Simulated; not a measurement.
**CuO: energy against volume**

The task, for CuO: follow the energy without spin against volume, then follow energy and moments against volume.

Computed with an electronic-structure code (DFT r2SCAN+U, scalar-relativistic, plane waves, PAW, unless a step's input says otherwise).

1 further run of the same task is left out (it didn't finish). Runs told in other sessions of the task aren't counted.

### 1 The system as given

Symmetry: Cccm, No. 66, orthorhombic system. The conventional cell has a = 3.982 Å, b = 4.307 Å, c = 5.156 Å, α = 90.00°, β = 90.00°, γ = 90.00°. Cu (site symmetry 2/m) is surrounded by 4 O at 1.95 Å. O (site symmetry 222) is surrounded by 4 Cu at 1.95 Å.

Coordinates:

```cif
data_structure
_symmetry_space_group_name_H-M 'P 1'
_symmetry_Int_Tables_number 1
_cell_length_a 2.9329
_cell_length_b 2.9329
_cell_length_c 5.1559
_cell_angle_alpha 90.000
_cell_angle_beta 90.000
_cell_angle_gamma 94.493
_cell_volume 44.21
loop_
_atom_site_label
_atom_site_type_symbol
_atom_site_fract_x
_atom_site_fract_y
_atom_site_fract_z
_atom_site_occupancy
Cu1 Cu 0.00000 0.50000 0.00000 1
Cu2 Cu 0.50000 0.00000 0.50000 1
O1 O 0.50000 0.50000 0.25000 1
O2 O 0.50000 0.50000 0.75000 1
```

Source of the structure: the Materials Project (structure only). It is taken as it stands there.

### 2 The base run, which the others are set against

Input file input.yaml:

```yaml
crystal:
  lattice:
    - [1.990968, -2.15355, 0.0]
    - [1.990968, 2.15355, 0.0]
    - [0.0, 0.0, 5.155928]
  atoms:
    - { symbol: Cu, position: [0.0, 0.5, 0.0], spin: 0.75 }
    - { symbol: Cu, position: [0.5, 0.0, 0.5], spin: 0.75 }
    - { symbol: O, position: [0.5, 0.5, 0.25], spin: 0.35 }
    - { symbol: O, position: [0.5, 0.5, 0.75], spin: 0.35 }
basis:
  ecutwfc: 500
kpoints:
  mp_grid: { grid: [12, 12, 8] }
hamiltonian:
  xc: r2scan
  hubbard: { sites: [{ species: Cu, l: d, u_eff: 4.0 }] }
scf:
  occupations: { method: gaussian, width: 0.02 }
output:
  forces: true
  stress: true
  eigenvalues: true
  populations: true
magnetization:
  spin_polarized: true
```

It was run beforehand and gave: -3599.0091 eV/atom at zero smearing, pressure -2.64 GPa, largest force 0.000 eV/Å, gap on the mesh 0.33 eV, site moments Cu +0.68 (×2), O +0.32 (×2) μB, in 32 SCF cycles and 7.1 min.

### 3 V/V0 = 1.04, start: no spin polarisation

Input file input.yaml:

```yaml
crystal:
  lattice:
    - [2.0171679519, -2.1818894341, 0.0]
    - [2.0171679519, 2.1818894341, 0.0]
    - [0.0, 0.0, 5.2237769386]
  atoms:
    - { symbol: Cu, position: [0.0, 0.5, 0.0] }
    - { symbol: Cu, position: [0.5, 0.0, 0.5] }
    - { symbol: O, position: [0.5, 0.5, 0.25] }
    - { symbol: O, position: [0.5, 0.5, 0.75] }
basis:
  ecutwfc: 500
kpoints:
  mp_grid: { grid: [12, 12, 8] }
hamiltonian:
  xc: r2scan
  hubbard: { sites: [{ species: Cu, l: d, u_eff: 4.0 }] }
scf:
  occupations: { method: gaussian, width: 0.02 }
output:
  forces: true
  stress: true
  eigenvalues: true
```

On the command line:

```
> dft run input.yaml --threads 1 --pin off --max-ram 2560MiB --backend cpu --events-out ev --progress --plain --runs-dir out
```

Output, cut to the lines that bear on the results:

```text
Warning: RAYON_NUM_THREADS=1 ignored (pool sized by the plan → 1); use --threads N
Cu: projections on atomic orbitals take those of the free atom [Ne] 3s2 3p6 3d10 4s1, of charge +0.00 (hamiltonian.pseudopotentials.projection_atoms); the dataset's partial waves leave at most 2.0e-6 of an orbital's norm unspanned inside its sphere
O: projections on atomic orbitals take those of the free atom [He] 2s2 2p4, of charge +0.00 (hamiltonian.pseudopotentials.projection_atoms); the dataset's partial waves leave at most 1.9e-8 of an orbital's norm unspanned inside its sphere
[...]
Pseudopotentials: kind: paw
Pseudopotential: Cu, paw, valence charge 19, recommended cutoff 500 eV (meta_gga), Cu.paw
[...]
SCF converged after 12 iterations
Free energy (F): -14395.364873 eV
[...]
E sigma→0 (E₀):  -14395.364541 eV
Entropy (-TS):   -0.000663 eV (-0.166 meV/atom)
Fermi energy:    9.554084 eV
[...]
--- Forces (eV/Å), atoms counted from 1 ---
  atom   1  Cu     0.00000000     0.00000000    -0.00000000
  atom   2  Cu     0.00000000    -0.00000000     0.00000000
  atom   3  O     -0.00000000     0.00000000     0.00000000
  atom   4  O      0.00000000     0.00000000    -0.00000000
[...]
--- Stress (GPa, compression-positive) ---
       -7.077105      -0.000000       0.000000
       -0.000000      -8.331282      -0.000000
        0.000000      -0.000000      -9.895178
  P = ⅓ Tr σ = -8.4345 GPa (-84.345 kbar)
--- Band table (eV; the first three rows and the last of 215) ---
[...]
Occupation matrices written to <dir>
```

Run time: 1.9 min. Hardware: 1 thread of Intel Xeon at 2.50GHz (Skylake/Cascade Lake), shared host; peak memory 0.86 GiB.

Read-out: -3598.8411 eV/atom at zero smearing, pressure -8.43 GPa and no gap on the mesh. The log warns that the count of filled bands differs between k-points.

### 4 V/V0 = 1.1, start: no spin polarisation

Edit input.yaml of step 3 so:

```diff
@@ -2,5 +2,5 @@
   lattice:
-    - [2.0171679519, -2.1818894341, 0.0]
-    - [2.0171679519, 2.1818894341, 0.0]
-    - [0.0, 0.0, 5.2237769386]
+    - [2.0552366769, -2.2230668426, 0.0]
+    - [2.0552366769, 2.2230668426, 0.0]
+    - [0.0, 0.0, 5.3223619511]
   atoms:
```

On the command line:

```
> dft run input.yaml --threads 1 --pin off --max-ram 2560MiB --backend cpu --events-out ev --progress --plain --runs-dir out
```

Output, cut to the lines that bear on the results:

```text
Warning: RAYON_NUM_THREADS=1 ignored (pool sized by the plan → 1); use --threads N
Cu: projections on atomic orbitals take those of the free atom [Ne] 3s2 3p6 3d10 4s1, of charge +0.00 (hamiltonian.pseudopotentials.projection_atoms); the dataset's partial waves leave at most 2.0e-6 of an orbital's norm unspanned inside its sphere
[...]
  atom   1  Cu     0.00000000     0.00000000     0.00000000
  atom   2  Cu    -0.00000000    -0.00000000     0.00000000
  atom   3  O      0.00000000     0.00000000     0.00000000
  atom   4  O      0.00000000     0.00000000    -0.00000000
[...]
--- Stress (GPa, compression-positive) ---
      -11.984686       0.000000       0.000000
        0.000000     -13.815256       0.000000
        0.000000       0.000000     -17.715016
  P = ⅓ Tr σ = -14.5050 GPa (-145.050 kbar)
--- Band table (eV; the first three rows and the last of 215) ---
[...]
Occupation matrices written to <dir>
```

It took 1.8 min on 1 thread of Intel Xeon at 2.50GHz (Skylake/Cascade Lake), shared host; peak memory 0.9 GiB.

This run gives -3598.7929 eV/atom at zero smearing, pressure -14.50 GPa and no gap on the mesh. The log warns that the count of filled bands differs between k-points.

### 5 V/V0 = 1.18, start: no spin polarisation

Edit input.yaml of step 4 so:

```diff
@@ -2,5 +2,5 @@
   lattice:
-    - [2.0552366769, -2.2230668426, 0.0]
-    - [2.0552366769, 2.2230668426, 0.0]
-    - [0.0, 0.0, 5.3223619511]
+    - [2.1038992992, -2.2757032437, 0.0]
+    - [2.1038992992, 2.2757032437, 0.0]
+    - [0.0, 0.0, 5.4483815439]
   atoms:
```

On the command line:

```
> dft run input.yaml --threads 1 --pin off --max-ram 2560MiB --backend cpu --events-out ev --progress --plain --runs-dir out
```

Output, cut to the lines that bear on the results:

```text
Warning: RAYON_NUM_THREADS=1 ignored (pool sized by the plan → 1); use --threads N
Cu: projections on atomic orbitals take those of the free atom [Ne] 3s2 3p6 3d10 4s1, of charge +0.00 (hamiltonian.pseudopotentials.projection_atoms); the dataset's partial waves leave at most 2.0e-6 of an orbital's norm unspanned inside its sphere
[...]
  atom   1  Cu     0.00000000     0.00000000     0.00000000
  atom   2  Cu     0.00000000     0.00000000     0.00000000
  atom   3  O      0.00000000     0.00000000     0.00000000
  atom   4  O      0.00000000     0.00000000     0.00000000
[...]
--- Stress (GPa, compression-positive) ---
      -16.249614       0.000000       0.000000
        0.000000     -18.569036       0.000000
        0.000000       0.000000     -24.617962
  P = ⅓ Tr σ = -19.8122 GPa (-198.122 kbar)
--- Band table (eV; the first three rows and the last of 215) ---
[...]
Occupation matrices written to <dir>
```

It took 1.7 min on 1 thread of Intel Xeon at 2.50GHz (Skylake/Cascade Lake), shared host; peak memory 0.93 GiB.

Read-out: -3598.6970 eV/atom at zero smearing, pressure -19.81 GPa and no gap on the mesh. The log warns that the count of filled bands differs between k-points.

### 6 The sweep of the volume side by side

The cell is scaled evenly at fixed fractional positions; V0 is the volume of the base cell. Start: no spin polarisation.

| V/V0 | energy above the lowest (meV/atom) | pressure (GPa) |
| --- | --- | --- |
| 1.00 | 0.00 | -3.0 |
| 1.04 | 16.1 | -8.4 |
| 1.10 | 64.3 | -14.5 |
| 1.18 | 160 | -19.8 |

[end of part 1 of 4]
